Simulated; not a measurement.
# S on Ag (Silver) (100), part 4 of 4

This session takes Ag (Silver) and sets out to prepare the clean (100) slab, then find where and how strongly S adsorbs.

DFT PBE, scalar-relativistic, plane waves, PAW. Earlier steps stand in the parts before.

### Step 6. S put at a hollow over Ag site

Input file input.yaml:

```yaml
crystal:
  lattice:
    - [5.8649961997, 0.0, 0.0]
    - [0.0, 5.8649961997, 0.0]
    - [0.0, 0.0, 25.2207678767]
  atoms:
    - { symbol: Ag, position: [0.25, 0.25, 0.3370238385] }
    - { symbol: Ag, position: [0.25, 0.75, 0.3370238385] }
    - { symbol: Ag, position: [0.75, 0.25, 0.3370238385] }
    - { symbol: Ag, position: [0.75, 0.75, 0.3370238385] }
    - { symbol: Ag, position: [0.5, 0.5, 0.4192413706] }
    - { symbol: Ag, position: [0.5, 0.0, 0.4192413706] }
    - { symbol: Ag, position: [0.0, 0.5, 0.4192413706] }
    - { symbol: Ag, position: [0.0, 0.0, 0.4192413706] }
    - { symbol: Ag, position: [0.75, 0.75, 0.5016821202] }
    - { symbol: Ag, position: [0.75, 0.25, 0.5016821202] }
    - { symbol: Ag, position: [0.25, 0.75, 0.5016821202] }
    - { symbol: Ag, position: [0.25, 0.25, 0.5016821202] }
    - { symbol: Ag, position: [0.0, 0.0, 0.5822754277] }
    - { symbol: Ag, position: [0.0, 0.5, 0.5822754277] }
    - { symbol: Ag, position: [0.5, 0.0, 0.5822754277] }
    - { symbol: Ag, position: [0.5, 0.5, 0.5822754277] }
    - { symbol: S, position: [0.75, 0.75, 0.6377852364] }
basis:
  ecutwfc: 420
kpoints:
  mp_grid: { grid: [5, 5, 1] }
hamiltonian:
  xc: pbe
scf:
  occupations: { method: gaussian, width: 0.1 }
output:
  forces: true
  eigenvalues: true
  write_density: true
  write_potential: true
  elf: true
  volumetric_format: npy
relax:
  adjacent_minimum: "off"
  f_tol: 0.03
  max_steps: 70
  constraints: [{ sites: [0, 1, 2, 3, 4, 5, 6, 7] }]
efield:
  axis: 3
  dipole_correction: true
```

Run with:

```sh
dft run input.yaml --threads 4 --pin off --max-ram 10240MiB --backend cpu --events-out ev --progress --plain --runs-dir out
```

What it wrote:

```text
Warning: RAYON_NUM_THREADS=4 ignored (pool sized by the plan → 4); use --threads N
Engine: dft, x86_64-unknown-linux-gnu
Pseudopotentials: kind: paw
Pseudopotential: Ag, paw, valence charge 19, recommended cutoff 420 eV (normal), Ag.paw
Pseudopotential: S, paw, valence charge 6, recommended cutoff 420 eV (normal), S.paw
Functional definition: PBE
  parameter kappa = 0.804
  parameter beta = 0.06672455060314922
  exchange = pbe_x(kappa = kappa, mu = beta*pi^2/3)
  correlation = pbe_c(beta = beta)
Crystal: 17 atoms, lattice volume = 867.549 Å³
Basis set: ecut = 420 eV, 16937 PW (Γ), exchange–correlation on 80×80×360 points (8 copies of the dense FFT grid, shifted against one another)
Bands: 186, of which v1, the nominal top of the filled ones, is band 155 counted from 1 (154 counted from 0)
Symmetry: 8 space group operations
Space group: P4mm (ITA 99), of the structure as read, at distance tolerance 9.5e-5 Å
k-points: 6 of 25
Non-local potential: Ag, projectors of the file, l = 0: 3, l = 1: 2, l = 2: 2, l = 3: 1
Non-local potential: S, projectors of the file, l = 0: 2, l = 1: 2, l = 2: 2
PAW form: soft (Blöchl's): semilocal exchange-correlation on the pseudo side does not see the compensation charge
PAW one-centre angular grid: Ag, 590 points (default); XC on 64 Gauss nodes
PAW one-centre angular grid: S, 110 points (default); XC on 64 Gauss nodes
Initial density: superposition of atomic densities (neutral atoms: chi_scale 0, normalization atom), corrected by the library's trained network
Initial wavefunctions: pseudopotential atomic-orbital guess
Functional: x = pbe(κ = 0.804, μ = 0.2195149727645171), c = pbe(β = 0.06672455060314922)
SCF iter   1: F=—  HF=-122348.273907 eV  |F-HF|=—  |Δ(HF+E_count)|=         —  Δρ=1.79e-3  dr2=4.84e-1  ethr=1.77e-3  p=-0.218 e·Å  D=-4.54e-2 V/Å  ΔV_dip=1.15 eV  dr2_dipole=2.16e-1  V_vac-E_F(+/−)=5.12/3.98 eV  ⟨swp⟩=6.7  Hψ=4552  notcnv=0  defer=64
efield: sawtooth ramp at fractional position 0.9374 (placed from the atoms, in the widest stretch of the axis that holds none; the zero of the levels goes with the place), width 0.1000; the density the first Hamiltonian is built on has a dipole p = -0.218 e·Å; the dipole correction subtracts the counter field D = -4.54e-2 V/Å, which shifts the + side's vacuum level by +1.15 eV against the − side's; the planar-averaged density in the ramp window peaks in size at 8.8e-6 e/Å³
preconditioner: auto → LDOS  [metal: Δε(μ)=0.041 eV  Ē_g=8.847 eV  σ=0.100 eV  W_gap=0.23  n_scr=166 (ndim 8)  ℏωp=17.0 eV  f_vac=0.610  D(μ)=5.83/eV (n_scr^D=20)  β→1.0]
SCF iter   2: F=—  HF=-122348.273307 eV  |F-HF|=—  |Δ(HF+E_count)|=   6.00e-4  Δρ=1.16e-3  dr2=1.58e-2  ethr=1.56e-4  p=-0.185 e·Å  D=-3.87e-2 V/Å  ΔV_dip=0.97 eV  dr2_dipole=1.73e-3  V_vac-E_F(+/−)=5.04/4.07 eV  ⟨swp⟩=1.0  Hψ=1284  notcnv=0  defer=103
SCF iter   3: F=—  HF=-122348.274612 eV  |F-HF|=—  |Δ(HF+E_count)|=   1.30e-3  Δρ=1.01e-3  dr2=1.16e-2  ethr=5.09e-6  p=-0.175 e·Å  D=-3.66e-2 V/Å  ΔV_dip=0.92 eV  dr2_dipole=7.16e-4  V_vac-E_F(+/−)=5.01/4.09 eV  ⟨swp⟩=2.2  Hψ=1903  notcnv=0  defer=103
SCF iter   4: F=—  HF=-122348.272276 eV  |F-HF|=—  |Δ(HF+E_count)|=   2.34e-3  Δρ=2.62e-4  dr2=7.38e-4  ethr=3.75e-6  p=-0.176 e·Å  D=-3.67e-2 V/Å  ΔV_dip=0.92 eV  dr2_dipole=9.33e-5  V_vac-E_F(+/−)=5.02/4.09 eV  ⟨swp⟩=2.0  Hψ=1873  notcnv=0  defer=103
SCF iter   5: F=—  HF=-122348.272138 eV  |F-HF|=—  |Δ(HF+E_count)|=   1.37e-4  Δρ=7.58e-5  dr2=7.65e-5  ethr=2.38e-7  p=-0.174 e·Å  D=-3.62e-2 V/Å  ΔV_dip=0.91 eV  dr2_dipole=1.09e-5  V_vac-E_F(+/−)=5.01/4.10 eV  ⟨swp⟩=2.5  Hψ=1850  notcnv=0  defer=103
SCF iter   6: F=-122348.272124 eV  HF=-122348.272129 eV  |F-HF|=4.82e-6  |Δ(HF+E_count)|=   9.12e-6  Δρ=2.50e-5  dr2=9.58e-6  ethr=7.26e-9  p=-0.173 e·Å  D=-3.61e-2 V/Å  ΔV_dip=0.91 eV  dr2_dipole=1.10e-6  V_vac-E_F(+/−)=5.01/4.10 eV  ⟨swp⟩=27.5  Hψ=12671  notcnv=0
SCF 1 converged in 6 iterations: F = -122348.272124 eV  dr2 = 9.58e-6
relax step   1: F+E_penalty+E_count = -122348.27212430 eV  Δ(F+E_penalty+E_count) = +0.000e0 eV  max|allowed force component| = 5.054e-1 eV/Å  Δτ_max = 0.0000 Å  (6 SCF iters, dr2 threshold 2.25e-5 eV, accepted)
[... 11 lines left out ...]
relax step   2: F+E_penalty+E_count = -122348.31623782 eV  Δ(F+E_penalty+E_count) = -4.411e-2 eV  max|allowed force component| = 3.237e-1 eV/Å  Δτ_max = 0.1276 Å  (5 SCF iters, dr2 threshold 1.60e-5 eV, accepted)
[... 8 lines left out ...]
relax step   3: F+E_penalty+E_count = -122348.33645756 eV  Δ(F+E_penalty+E_count) = -2.022e-2 eV  max|allowed force component| = 1.032e-2 eV/Å  Δτ_max = 0.0577 Å  (5 SCF iters, dr2 threshold 6.55e-6 eV, accepted)
[... 8 lines left out ...]
relax step   4: F+E_penalty+E_count = -122348.33645860 eV  Δ(F+E_penalty+E_count) = -1.041e-6 eV  max|allowed force component| = 1.026e-2 eV/Å  Δτ_max = 0.0000 Å  (4 SCF iters, accepted)
WARN: The output density's exchange-correlation potential varies sharply where the density is thin. Do not read a vacuum level from v_tot or v_xc, or from such a field of the output density. On a cell that repeats whose density bears no net charge and no dipole along the vacuum's axis use v_es (v_loc + v_h of the components); under efield.dipole_correction with no amplitude use v_es + v_field, which holds any external_charges[].barrier, or the levels of the report's work_function block, which leave it out; under a non-zero efield.amplitude the vacuum is tilted and has no level; on a cell that repeats and bears such a dipole with no correction it is tilted too, and efield.dipole_correction with no amplitude gives each side of its ramp a level where efield: is served; in a cell that repeats whose density bears a net charge (total_charge, or a fill off its count) it is curved and has none; of a slab under crystal.periodic whose density bears no net charge use v_es, which has a level on each side, short of where the two are joined; of another it falls or rises all the way out and has none; of a slab beside external_charges read slab_vacuum_level instead, which it has where they leave it neutral. The grid or the basis barely resolves most such structure, and the values can differ between equally converged runs; as a rule a tighter scf.convergence.dr2_threshold does not remove it. Where the density itself ripples (under the LDA too) a higher basis.ecutwfc lessens it. The files hold the spikes' plane waves up to the density's cutoff. Files: v_tot_of_output_density and the like, and their columns of v_z.tsv (output.write_potential); v_xc_of_output_density and the like, and their columns of v_comp_z.tsv (output.write_potential_components). Measured: with its Gaussian average of σ = 0.25 Å subtracted twice, the exchange-correlation potential is over 0.1 eV at 12 of the grid points where the equally averaged density (valence and model cores) is under 1e-3 e/Å³, and 0.150 eV at the most among them, at an averaged density of 5.2e-9 e/Å³. See output.write_potential in the manual, Limitations
SCF converged after 4 iterations
Free energy (F): -122348.336459 eV
Harris-Foulkes:  -122348.336459 eV  (|F-HF|=7.41e-9)
Internal energy: -122348.308569 eV  (E = F + TS)
E sigma→0 (E₀):  -122348.322514 eV
Entropy (-TS):   -0.027889 eV (-1.641 meV/atom)
Fermi energy:    2.618709 eV
Dipole field:    D = -0.036898 V/Å  (p = -0.176901 e·Å, saw-weighted, corrected)
Work function:   Φ+ = 5.0250 eV   Φ− = 4.0945 eV
Levels:          The Fermi level and band energies are counted from a zero that moves with the ramp; work functions are not
--- Per-component energies (eV) ---
  E_band       = -8206.710005
  E_kinetic    = 8536.690813
  E_local      = -515381.127393  (includes V_loc(G=0)·N_el)
  E_nonlocal   = 1314.589845
  E_hartree    = 253880.946494
  E_xc         = -3045.739009
  E_vxc        = -3832.642479  (∫ρ·V_xc dr)
  E_paw        = -63038.382010  (= ΣΔE_a)
  E_vpaw       = -6599.231654  (= ΣTr[D̂ρ^β])
  E_aug_tail   = 0.005176  (compensation charges beyond the density's cutoff)
  E_efield     = 0.003264  (sawtooth field / dipole correction)
  E_vefield    = -6.881308  (∫n·V_field dr)
  E_ewald      = 195384.704250
  E_smearing   = -0.027889  (= −TS)
  E_closure    = -0.000000  (closes the sum)
  Σ components = -122348.336459   (vs F -122348.336459, Δ=0.00e0)
--- Forces (eV/Å), atoms counted from 1 ---
  atom   1  Ag    -0.00000000     0.00000000     0.18275074
  atom   2  Ag     0.00000000     0.00000000     0.08797776
  atom   3  Ag    -0.00000000     0.00000000     0.08797776
  atom   4  Ag     0.00000000     0.00000000     0.13317064
  atom   5  Ag    -0.06951909    -0.06951909    -0.12890804
  atom   6  Ag    -0.06951909     0.06951909    -0.12890804
  atom   7  Ag     0.06951909    -0.06951909    -0.12890804
  atom   8  Ag     0.06951909     0.06951909    -0.12890804
  atom   9  Ag     0.00000000     0.00000000     0.00681781
  atom  10  Ag     0.00000000     0.00000000    -0.00509497
  atom  11  Ag     0.00000000     0.00000000    -0.00509497
  atom  12  Ag    -0.00000000     0.00000000    -0.00752543
  atom  13  Ag     0.00314438     0.00314438     0.01025510
  atom  14  Ag     0.00314438    -0.00314438     0.01025510
  atom  15  Ag    -0.00314438     0.00314438     0.01025510
  atom  16  Ag    -0.00314438    -0.00314438     0.01025510
  atom  17  S     -0.00000000     0.00000000    -0.00635120
  max |Σ_I F_I| component: 1.64e-5 eV/Å
--- Band table (eV; the first three rows and the last of 6) ---
  k-point 0: bands = ["-89.3998", "-89.3188", "-89.3132", "-89.3132", "-89.3086", "-89.3065", "-89.2457", "-89.2454", "-89.1857", "-89.1811", "-89.1811", "-89.1763", "-89.0850", "-89.0750", "-89.0524", "-89.0516", "-52.8936", "-52.8798", "-52.8798", "-52.8452", "-52.8436", "-52.8399", "-52.8399", "-52.8123", "-52.8123", "-52.8105", "-52.7868", "-52.7802", "-52.7802", "-52.7735", "-52.7628", "-52.7628", "-52.7571", "-52.7510", "-52.7477", "-52.7313", "-52.7190", "-52.7190", "-52.7133", "-52.7117", "-52.7117", "-52.7002", "-52.7002", "-52.6970", "-52.6505", "-52.6493", "-52.6493", "-52.6404", "-52.6401", "-52.6320", "-52.6320", "-52.6263", "-52.5997", "-52.5997", "-52.5896", "-52.5896", "-52.5582", "-52.5499", "-52.5270", "-52.5270", "-52.5239", "-52.5239", "-52.5165", "-52.5165", "-10.0625", "-4.4203", "-3.4728", "-3.4421", "-3.4421", "-3.4088", "-3.3638", "-3.3514", "-3.3504", "-3.3252", "-3.2831", "-3.2831", "-3.1997", "-3.0073", "-2.9588", "-2.9480", "-2.9480", "-2.8823", "-2.7557", "-2.6747", "-2.6237", "-2.5668", "-2.5668", "-2.5114", "-2.1951", "-2.1917", "-2.1857", "-2.1857", "-2.1720", "-2.1720", "-2.1681", "-2.0561", "-2.0521", "-2.0385", "-2.0385", "-1.9766", "-1.9326", "-1.9326", "-1.9204", "-1.8182", "-1.8182", "-1.5389", "-1.5389", "-1.4995", "-1.4566", "-1.4566", "-1.4329", "-1.4326", "-1.4122", "-1.3969", "-1.3969", "-1.3000", "-1.2386", "-1.0764", "-0.9738", "-0.9738", "-0.9483", "-0.9167", "-0.9149", "-0.8520", "-0.8418", "-0.8418", "-0.7963", "-0.7197", "-0.7197", "-0.6359", "-0.6207", "-0.6207", "-0.6042", "-0.6021", "-0.5702", "-0.5586", "-0.5268", "-0.4930", "-0.4930", "-0.4875", "-0.4301", "-0.3625", "-0.3625", "-0.2185", "-0.1990", "-0.1236", "-0.0128", "0.1116", "0.8496", "1.0354", "1.0354", "2.0771", "2.0916", "2.0916", "2.1217", "2.6018", "2.6522", "2.7249", "2.7249", "4.0854", "4.9488", "4.9488", "5.0761", "5.2847", "5.7482", "6.3170", "6.3170", "6.6595", "7.2164", "7.2164", "7.4020", "7.7846", "7.8330", "8.4294", "8.4294", "8.4839", "8.5182", "8.8024", "9.0621", "9.0689", "9.2756", "9.3262", "9.3262", "9.8530", "9.9784", "10.3231"]
[... 3 lines left out ...]
--- Relaxed structure (4 steps of the walk, 4 accepted, 0 SCFs on fresh bases) ---
  F+E_penalty+E_count = -122348.33645860 eV   max|allowed force component| = 1.026e-2 eV/Å
  atoms:
    - { symbol: Ag, position: [0.25, 0.25, 0.3370238384999999] }
    - { symbol: Ag, position: [0.25, 0.7499999999999999, 0.3370238384999999] }
    - { symbol: Ag, position: [0.7499999999999999, 0.25, 0.3370238384999999] }
    - { symbol: Ag, position: [0.7499999999999999, 0.7499999999999999, 0.3370238384999999] }
    - { symbol: Ag, position: [0.5, 0.5, 0.4192413705999999] }
    - { symbol: Ag, position: [0.5, 0.0, 0.4192413705999999] }
    - { symbol: Ag, position: [0.0, 0.5, 0.4192413705999999] }
    - { symbol: Ag, position: [0.0, 0.0, 0.4192413705999999] }
    - { symbol: Ag, position: [0.7499999999999999, 0.7499999999999999, 0.49891214374993026] }
    - { symbol: Ag, position: [0.7499999999999999, 0.25, 0.5003020385603958] }
    - { symbol: Ag, position: [0.25, 0.7499999999999999, 0.5003020385603958] }
    - { symbol: Ag, position: [0.25, 0.25, 0.5039712023236013] }
    - { symbol: Ag, position: [0.004485477349865736, 0.004485477349865736, 0.5832269239764077] }
    - { symbol: Ag, position: [0.004485477349865736, 0.49551452265013424, 0.5832269239764077] }
    - { symbol: Ag, position: [0.49551452265013424, 0.004485477349865736, 0.5832269239764077] }
    - { symbol: Ag, position: [0.49551452265013424, 0.49551452265013424, 0.5832269239764077] }
    - { symbol: S, position: [0.7499999999999999, 0.7499999999999999, 0.6376855660486187] }
```

It took 84 s on 4 threads of AMD EPYC 7R13 (Zen 3), shared host; peak memory 3.3 GiB.

The steps of the relaxation:

```csv
step,energy from step 1 (eV/cell),largest force component (eV/Å)
1,0.0000,0.5054
2,-0.0441,0.3237
3,-0.0643,0.0103
4,-0.0643,0.0103
```

Step 1 is the start.

This gives work function 5.03 eV (top face), 4.09 eV (bottom face); dipole along +c -0.177 e·Å per cell.

Density in a lattice plane of the grid's cell (edges 5.86 and 25.22 Å, at 0.750 of the third edge), which holds Ag and S.

Ten even steps from '0' (0.00 e/Å³) to '9' (8.37 e/Å³):
```
000000
000000
000000
000000
000000
000000
000011
000000
000000
099099
000000
000000
066066
000000
000000
000000
000000
000000
000000
000000
```
Columns run along the first of these edges and rows up along the second, over one cell in 6 and 20 even steps from the bottom left corner. Atoms in the plane (fractional): Ag at (0.25, 0.34), Ag at (0.75, 0.34), Ag at (0.75, 0.50), Ag at (0.25, 0.50), S at (0.75, 0.64).

ELF in the same plane.

Ten even steps from '0' (0.00) to '9' (0.79):
```
000000
000000
000000
000000
000000
100177
500599
211288
222211
277277
222222
211211
277277
133133
000000
000000
000000
000000
000000
000000
```
Columns run along the first of these edges and rows up along the second, over one cell in 6 and 20 even steps from the bottom left corner. Atoms in the plane (fractional): Ag at (0.25, 0.34), Ag at (0.75, 0.34), Ag at (0.75, 0.50), Ag at (0.25, 0.50), S at (0.75, 0.64).

Both are smooth fields of the valence electrons: close to the nuclei they are not physical.

The highest ELF values outside the cores: 0.92 beside S, off the lines to its neighbours, 0.8 Å from S.

### Step 7. S: energies by site

The adsorption energy counts from the clean slab and the free S (-899.001 eV, from a separate run in a box, with its spin free); negative means bound. Places are fractions of a and b; there is one adsorbate per 34.4 Å². Heights count from the highest slab atom, and bonded means within 1.25 times the sum of covalent radii.

```csv
start,ends at,E_ads (eV),height (Å),shortest contact (Å),"Δφ, top (eV)",Δ dipole (e·Å)
"top (Ag) at (0.00, 0.00)","(0.00, 0.00), 1 bonded",-2.35,1.93,S–Ag 2.26,+1.80,-0.322
"bridge (Ag-Ag) at (0.00, 0.25)","(0.00, 0.25), 2 bonded",-3.19,1.78,S–Ag 2.36,+1.55,-0.280
"hollow over Ag at (0.75, 0.75)","(0.75, 0.75), 4 bonded",-4.03,1.37,S–Ag 2.52,+0.92,-0.178
```

### Step 8. Summary of results

This closing draws on all 4 parts.

```
                 quantity                                                                 value
clean slab: work function                                                               4.10 eV
            S: lowest end  E_ads -4.03 eV, from the hollow over Ag start, 4 bonded, 1.37 Å high
```

What this shows: S binds with 4.03 eV at best, a strong chemical bond when counted from the free atom, not from the element's molecule or solid; the ends span 1.67 eV. It raises the work function by 0.92 eV, as a dipole layer with its negative end outwards does. The slab runs have no spin polarisation, while the free adsorbate has its spin; a moment that survived on the surface would lower E_ads. A start on a symmetric site keeps its symmetry, so an end may be a saddle point and not a minimum.
